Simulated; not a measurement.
# C7H18AuPS: a spread of methods and bases, part 2 of 2

Gaussian basis; the settings change from run to run.

**7. HSE06/def2-SVP**

in.yaml

```yaml
crystal:
  periodic: [false, false, false]
  atoms:
    - {symbol: C, position_ang: [-1.236496, -0.343867, -2.377496]}
    - {symbol: C, position_ang: [-0.838614, 0.697967, -1.343660]}
    - {symbol: P, position_ang: [-0.403861, -0.039303, 0.271286]}
    - {symbol: C, position_ang: [-1.943182, -0.822421, 0.874086]}
    - {symbol: C, position_ang: [-3.192074, 0.043977, 0.883682]}
    - {symbol: C, position_ang: [-0.160408, 1.404153, 1.365062]}
    - {symbol: C, position_ang: [1.121339, 2.165818, 1.061849]}
    - {symbol: Au, position_ang: [1.350450, -1.479656, 0.202245]}
    - {symbol: S, position_ang: [3.070747, -2.995345, 0.154858]}
    - {symbol: C, position_ang: [4.517870, -2.016593, -0.352328]}
    - {symbol: H, position_ang: [-0.452234, -1.094706, -2.496215]}
    - {symbol: H, position_ang: [-1.409103, 0.123911, -3.348681]}
    - {symbol: H, position_ang: [-2.154856, -0.863049, -2.094206]}
    - {symbol: H, position_ang: [0.049255, 1.241340, -1.678275]}
    - {symbol: H, position_ang: [-1.631008, 1.438814, -1.197042]}
    - {symbol: H, position_ang: [-1.710063, -1.190708, 1.877732]}
    - {symbol: H, position_ang: [-2.089513, -1.715340, 0.260090]}
    - {symbol: H, position_ang: [-3.454628, 0.388348, -0.118760]}
    - {symbol: H, position_ang: [-4.043274, -0.523601, 1.265982]}
    - {symbol: H, position_ang: [-3.074037, 0.922882, 1.520337]}
    - {symbol: H, position_ang: [-1.032279, 2.061253, 1.291841]}
    - {symbol: H, position_ang: [-0.134225, 1.010000, 2.385557]}
    - {symbol: H, position_ang: [1.105857, 2.600440, 0.060070]}
    - {symbol: H, position_ang: [1.258826, 2.983421, 1.772274]}
    - {symbol: H, position_ang: [1.990192, 1.507518, 1.127460]}
    - {symbol: H, position_ang: [5.367558, -2.700322, -0.393922]}
    - {symbol: H, position_ang: [4.745427, -1.229068, 0.366113]}
    - {symbol: H, position_ang: [4.382327, -1.575854, -1.339939]}
basis:
  gaussian: {orbitals: def2-SVP}
hamiltonian: {xc: {name: HSE06}}
output: {forces: true}
```

On the command line:

```bash
dft run in.yaml --threads 11 --pin off --events-out ev --progress --plain --max-ram 174080MiB --backend cpu
```

Log, shortened:

```text
Functional definition: HSE06
  name "HSE06"
  cite "Heyd, Scuseria & Ernzerhof, J. Chem. Phys. 118, 8207 (2003) doi:10.1063/1.1564060"
  cite "Krukau, Vydrov, Izmaylov & Scuseria, J. Chem. Phys. 125, 224106 (2006) doi:10.1063/1.2404663"
  cite "Heyd & Scuseria, J. Chem. Phys. 120, 7274 (2004) doi:10.1063/1.1668634"
  cite "Ernzerhof & Perdew, J. Chem. Phys. 109, 3313 (1998) doi:10.1063/1.476928"
  cite "Perdew, Burke & Ernzerhof, Phys. Rev. Lett. 77, 3865 (1996) doi:10.1103/PhysRevLett.77.3865"
  parent pbe
[...]
  # The whole range is PBE's own exchange, as in plane waves. The composition of these papers is wPBEh.
[...]
2595 factors; integrals over basis functions are off by at most 1.6e-3 eV
194 factors; integrals over basis functions are off by at most 3.0e-7 eV
[...]
Atom 18 at    -4.043274    -0.523601     1.265982 Å, force    -0.239782    -0.142082     0.103692 eV/Å
Atom 19 at    -3.074037     0.922882     1.520337 Å, force     0.008448     0.244814     0.177974 eV/Å
Atom 20 at    -1.032279     2.061253     1.291841 Å, force    -0.243592     0.172282    -0.006009 eV/Å
Atom 21 at    -0.134225     1.010000     2.385557 Å, force    -0.004541    -0.105226     0.272296 eV/Å
Atom 22 at     1.105857     2.600440     0.060070 Å, force     0.014417     0.135116    -0.267544 eV/Å
Atom 23 at     1.258826     2.983421     1.772274 Å, force     0.050588     0.227022     0.186510 eV/Å
Atom 24 at     1.990192     1.507518     1.127460 Å, force     0.253253    -0.165047     0.023899 eV/Å
Atom 25 at     5.367558    -2.700322    -0.393922 Å, force     0.247447    -0.177386    -0.016189 eV/Å
Atom 26 at     4.745427    -1.229068     0.366113 Å, force     0.103979     0.245244     0.194093 eV/Å
Atom 27 at     4.382327    -1.575854    -1.339939 Å, force     0.001014     0.144738    -0.295058 eV/Å
Dipole moment:    -1.131861     1.207225    -0.038763 e Å
```

Wall time 11 s (11 threads of AMD EPYC 7R13, shared host); peak memory 1.2 GiB.

Largest force 0.330 eV/Å, dipole 7.95 D.

**8. wB97X/def2-TZVPP**

This run has atoms shaken by 0.15 Å.

in.yaml

```yaml
crystal:
  periodic: [false, false, false]
  atoms:
    - {symbol: C, position_ang: [-1.249330, -0.196441, -2.004135]}
    - {symbol: C, position_ang: [-0.991417, 0.724721, -1.645459]}
    - {symbol: P, position_ang: [-0.548237, -0.177009, 0.138685]}
    - {symbol: C, position_ang: [-1.832437, -0.739505, 1.032522]}
    - {symbol: C, position_ang: [-3.271532, 0.059887, 0.842010]}
    - {symbol: C, position_ang: [-0.357234, 1.483430, 1.616461]}
    - {symbol: C, position_ang: [1.086757, 2.300361, 1.145255]}
    - {symbol: Au, position_ang: [1.376970, -1.406128, 0.024270]}
    - {symbol: S, position_ang: [3.066721, -2.936802, -0.238004]}
    - {symbol: C, position_ang: [4.414922, -2.108113, -0.484388]}
    - {symbol: H, position_ang: [-0.200258, -1.111009, -2.257251]}
    - {symbol: H, position_ang: [-1.378899, 0.026524, -3.289240]}
    - {symbol: H, position_ang: [-1.901170, -0.678125, -1.915729]}
    - {symbol: H, position_ang: [-0.121282, 1.112346, -1.764046]}
    - {symbol: H, position_ang: [-1.718185, 1.334641, -1.375662]}
    - {symbol: H, position_ang: [-1.677597, -0.975658, 1.956555]}
    - {symbol: H, position_ang: [-2.167845, -1.536305, 0.412188]}
    - {symbol: H, position_ang: [-3.526890, 0.679058, -0.299434]}
    - {symbol: H, position_ang: [-4.146656, -0.425819, 1.377373]}
    - {symbol: H, position_ang: [-2.977382, 0.957952, 1.540527]}
    - {symbol: H, position_ang: [-0.967047, 2.112388, 1.274020]}
    - {symbol: H, position_ang: [-0.238691, 1.002033, 2.414155]}
    - {symbol: H, position_ang: [1.101133, 2.554230, 0.095994]}
    - {symbol: H, position_ang: [1.216417, 2.756903, 1.664949]}
    - {symbol: H, position_ang: [1.729142, 1.291440, 1.187916]}
    - {symbol: H, position_ang: [5.206235, -2.683848, -0.377403]}
    - {symbol: H, position_ang: [4.848168, -1.274227, 0.181938]}
    - {symbol: H, position_ang: [4.367204, -1.770005, -1.385434]}
basis:
  gaussian: {orbitals: def2-TZVPP}
hamiltonian: {xc: {name: wB97X}}
```

On the command line:

```bash
dft run in.yaml --threads 11 --pin off --events-out ev --progress --plain --max-ram 174080MiB --backend cuda --devices 0, --max-vram 75GiB
```

Log, shortened:

```text
Functional definition: wB97X
  name "wB97X"
  cite "Chai & Head-Gordon, J. Chem. Phys. 128, 084106 (2008) doi:10.1063/1.2834918"
  cite "Becke, J. Chem. Phys. 107, 8554 (1997) doi:10.1063/1.475007"
[...]
  # The coefficients of nought are those of the uniform gas.
[...]
      + exact_x_lr(omega)
[...]
      + integral(e_c_pw_opposite_spin*poly(b97_u_opposite, 1, cos1, cos2, cos3, cos4))
3276 factors; their error is unknown
804 factors; integrals over basis functions are off by at most 1.1e-5 eV
[...]
mean field -31347.84738335 eV, -1152.0121430038 hartree, gradient 8.8e-5 eV, S^2 0.000000; 0 other end points of the search recorded, 0 dependent functions left out
reference -31347.84732635 eV, -1152.0121409094 hartree; 55, 55 occupied and 554, 554 virtual orbitals, 3276 factors
Total energy: -31347.84732635 eV, -1152.0121409094 hartree
```

It took 13 s on 1 × H100 with 11 threads of AMD EPYC 7R13, shared host; peak host memory 1.3 GiB.

**9. PBE0-DH/x2c-TZVPPall**

Set apart from the defaults: coordinates scaled by 1.12.

in.yaml

```yaml
crystal:
  periodic: [false, false, false]
  atoms:
    - {symbol: C, position_ang: [-1.384875, -0.385131, -2.662796]}
    - {symbol: C, position_ang: [-0.939248, 0.781723, -1.504899]}
    - {symbol: P, position_ang: [-0.452324, -0.044019, 0.303840]}
    - {symbol: C, position_ang: [-2.176364, -0.921111, 0.978977]}
    - {symbol: C, position_ang: [-3.575123, 0.049254, 0.989724]}
    - {symbol: C, position_ang: [-0.179657, 1.572652, 1.528869]}
    - {symbol: C, position_ang: [1.255900, 2.425716, 1.189271]}
    - {symbol: Au, position_ang: [1.512504, -1.657215, 0.226514]}
    - {symbol: S, position_ang: [3.439236, -3.354786, 0.173441]}
    - {symbol: C, position_ang: [5.060015, -2.258584, -0.394607]}
    - {symbol: H, position_ang: [-0.506502, -1.226070, -2.795761]}
    - {symbol: H, position_ang: [-1.578196, 0.138780, -3.750523]}
    - {symbol: H, position_ang: [-2.413439, -0.966615, -2.345510]}
    - {symbol: H, position_ang: [0.055165, 1.390301, -1.879668]}
    - {symbol: H, position_ang: [-1.826729, 1.611472, -1.340687]}
    - {symbol: H, position_ang: [-1.915271, -1.333593, 2.103060]}
    - {symbol: H, position_ang: [-2.340254, -1.921181, 0.291300]}
    - {symbol: H, position_ang: [-3.869183, 0.434950, -0.133011]}
    - {symbol: H, position_ang: [-4.528467, -0.586433, 1.417900]}
    - {symbol: H, position_ang: [-3.442922, 1.033628, 1.702777]}
    - {symbol: H, position_ang: [-1.156153, 2.308603, 1.446862]}
    - {symbol: H, position_ang: [-0.150332, 1.131200, 2.671824]}
    - {symbol: H, position_ang: [1.238560, 2.912493, 0.067278]}
    - {symbol: H, position_ang: [1.409886, 3.341432, 1.984947]}
    - {symbol: H, position_ang: [2.229015, 1.688420, 1.262755]}
    - {symbol: H, position_ang: [6.011665, -3.024360, -0.441193]}
    - {symbol: H, position_ang: [5.314878, -1.376556, 0.410046]}
    - {symbol: H, position_ang: [4.908206, -1.764957, -1.500731]}
basis:
  gaussian: {orbitals: x2c-TZVPPall}
hamiltonian: {xc: {name: PBE0-DH}}
output: {forces: true}
```

The command is unchanged.

Log, shortened:

```text
Functional definition: PBE0-DH
  name "PBE0-DH"
  cite "Brémond & Adamo, J. Chem. Phys. 135, 024106 (2011) doi:10.1063/1.3604569"
  cite "Perdew, Burke & Ernzerhof, Phys. Rev. Lett. 77, 3865 (1996) doi:10.1103/PhysRevLett.77.3865"
[...]
4057 factors; integrals over basis functions are off by at most 9.8e-4 eV
[...]
mean field -545176.28272197 eV, -20034.8588562757 hartree, gradient 3.1e-6 eV, S^2 0.000000; 0 other end points of the search recorded, 0 dependent functions left out
40 core orbitals not correlated: weight in the atoms' cores, before any rotation towards them, 1.000 or more for the frozen orbitals, at most 0.000 for the correlated occupied ones
reference -545176.28276175 eV, -20034.8588577377 hartree; 45, 45 occupied and 565, 565 virtual orbitals, 4057 factors
second order -80.43997834 eV of doubles, -0.00000000 eV of singles
[...]
Atom 18 at    -4.528467    -0.586433     1.417900 Å, force     2.671592     1.600817    -1.138547 eV/Å
Atom 19 at    -3.442922     1.033628     1.702777 Å, force    -0.226750    -2.715842    -1.915576 eV/Å
Atom 20 at    -1.156153     2.308603     1.446862 Å, force     2.653645    -1.981333     0.111607 eV/Å
Atom 21 at    -0.150332     1.131200     2.671824 Å, force    -0.000819     1.119523    -3.124624 eV/Å
Atom 22 at     1.238560     2.912493     0.067278 Å, force    -0.081466    -1.378358     3.032750 eV/Å
Atom 23 at     1.409886     3.341432     1.984947 Å, force    -0.555215    -2.536614    -2.083697 eV/Å
Atom 24 at     2.229015     1.688420     1.262755 Å, force    -2.734861     1.907790    -0.173909 eV/Å
Atom 25 at     6.011665    -3.024360    -0.441193 Å, force    -2.690289     1.959451     0.173462 eV/Å
Atom 26 at     5.314878    -1.376556     0.410046 Å, force    -0.815521    -2.445236    -2.130732 eV/Å
Atom 27 at     4.908206    -1.764957    -1.500731 Å, force     0.281665    -1.397446     3.026164 eV/Å
Dipole moment:    -1.347412     1.332889    -0.022428 e Å
```

Wall time 24 s (1 × H100 with 11 threads of AMD EPYC 7R13, shared host); peak host memory 6.7 GiB.

Largest force 3.345 eV/Å, dipole 9.10 D.

**10. wB97X/def2-mTZVPP**

Set apart from the defaults: high accuracy, the search for lower states set to light.

in.yaml

```yaml
crystal:
  periodic: [false, false, false]
  atoms:
    - {symbol: C, position_ang: [-1.236496, -0.343867, -2.377496]}
    - {symbol: C, position_ang: [-0.838614, 0.697967, -1.343660]}
    - {symbol: P, position_ang: [-0.403861, -0.039303, 0.271286]}
    - {symbol: C, position_ang: [-1.943182, -0.822421, 0.874086]}
    - {symbol: C, position_ang: [-3.192074, 0.043977, 0.883682]}
    - {symbol: C, position_ang: [-0.160408, 1.404153, 1.365062]}
    - {symbol: C, position_ang: [1.121339, 2.165818, 1.061849]}
    - {symbol: Au, position_ang: [1.350450, -1.479656, 0.202245]}
    - {symbol: S, position_ang: [3.070747, -2.995345, 0.154858]}
    - {symbol: C, position_ang: [4.517870, -2.016593, -0.352328]}
    - {symbol: H, position_ang: [-0.452234, -1.094706, -2.496215]}
    - {symbol: H, position_ang: [-1.409103, 0.123911, -3.348681]}
    - {symbol: H, position_ang: [-2.154856, -0.863049, -2.094206]}
    - {symbol: H, position_ang: [0.049255, 1.241340, -1.678275]}
    - {symbol: H, position_ang: [-1.631008, 1.438814, -1.197042]}
    - {symbol: H, position_ang: [-1.710063, -1.190708, 1.877732]}
    - {symbol: H, position_ang: [-2.089513, -1.715340, 0.260090]}
    - {symbol: H, position_ang: [-3.454628, 0.388348, -0.118760]}
    - {symbol: H, position_ang: [-4.043274, -0.523601, 1.265982]}
    - {symbol: H, position_ang: [-3.074037, 0.922882, 1.520337]}
    - {symbol: H, position_ang: [-1.032279, 2.061253, 1.291841]}
    - {symbol: H, position_ang: [-0.134225, 1.010000, 2.385557]}
    - {symbol: H, position_ang: [1.105857, 2.600440, 0.060070]}
    - {symbol: H, position_ang: [1.258826, 2.983421, 1.772274]}
    - {symbol: H, position_ang: [1.990192, 1.507518, 1.127460]}
    - {symbol: H, position_ang: [5.367558, -2.700322, -0.393922]}
    - {symbol: H, position_ang: [4.745427, -1.229068, 0.366113]}
    - {symbol: H, position_ang: [4.382327, -1.575854, -1.339939]}
basis:
  gaussian: {orbitals: def2-mTZVPP}
hamiltonian: {xc: {name: wB97X}}
accuracy: high
scf: {lower_state_search: light}
```

Same command.

Log, shortened:

```text
Functional definition: wB97X
  name "wB97X"
  cite "Chai & Head-Gordon, J. Chem. Phys. 128, 084106 (2008) doi:10.1063/1.2834918"
  cite "Becke, J. Chem. Phys. 107, 8554 (1997) doi:10.1063/1.475007"
[...]
  # The coefficients of nought are those of the uniform gas.
[...]
      + exact_x_lr(omega)
[...]
      + integral(e_c_pw_opposite_spin*poly(b97_u_opposite, 1, cos1, cos2, cos3, cos4))
7200 factors; integrals over basis functions are off by at most 3.2e-7 eV
974 factors; integrals over basis functions are off by at most 2.1e-9 eV
[...]
mean field -31374.76347246 eV, -1153.0012910343 hartree, gradient 3.5e-8 eV, S^2 0.000000; 0 other end points of the search recorded, 0 dependent functions left out
reference -31374.76346708 eV, -1153.0012908366 hartree; 55, 55 occupied and 258, 258 virtual orbitals, 7200 factors
Total energy: -31374.76346708 eV, -1153.0012908366 hartree
```

Wall time 18 s (1 × H100 with 11 threads of AMD EPYC 7R13, shared host); peak host memory 2.1 GiB.

**11. The runs in one table**

```
                 level  charge  multiplicity  geometry  functions  energy (eV)  time
   LC-wPBE/def2-mTZVPP       1             2   relaxed        313   -31359.183  18 s
     r2SCAN0/def2-SVPD       0             1    shaken        370   -31349.418  17 s
       BLYP/def2-TZVPP       0             1    shaken        609   -31354.459  12 s
   PBE0-DH/def2-mTZVPP      -1             2   relaxed        313   -31353.841  15 s
rPW86-PBE/ANO-RCC-VTZP       0             1   relaxed        614  -545370.467  17 s
        HSE06/def2-SVP       0             1   relaxed        256   -31343.864  11 s
      wB97X/def2-TZVPP       0             1    shaken        609   -31347.847  13 s
  PBE0-DH/x2c-TZVPPall       0             1    scaled        650  -545186.338  24 s
     wB97X/def2-mTZVPP       0             1   relaxed        313   -31374.763  18 s
```

**12. What came out**

What follows sums up all 2 parts.

```
                                         quantity                       value
                                             runs                           9
                                         quickest        HSE06/def2-SVP, 11 s
                                          slowest  PBE0-DH/x2c-TZVPPall, 24 s
spread of total energies, same state and geometry                 514026.6 eV
```

In words: Run time spans a factor of 2, from HSE06/def2-SVP to PBE0-DH/x2c-TZVPPall. The jobs differ in tasks and options as well as level. Total energies at one charge and spin differ by 514027 eV between levels, so only differences within one level mean anything. Some of these runs are scalar-relativistic and others not, which shifts the totals of all-electron atoms past neon by eV; core potentials, where a basis has them, take the core out of the total altogether. At the PBE0-D4/def2-TZVP geometry and in the same state, runs without warnings or point charges leave forces up to 0.33 eV/Å (HSE06/def2-SVP), against 35.8 eV/Å where the atoms were moved.
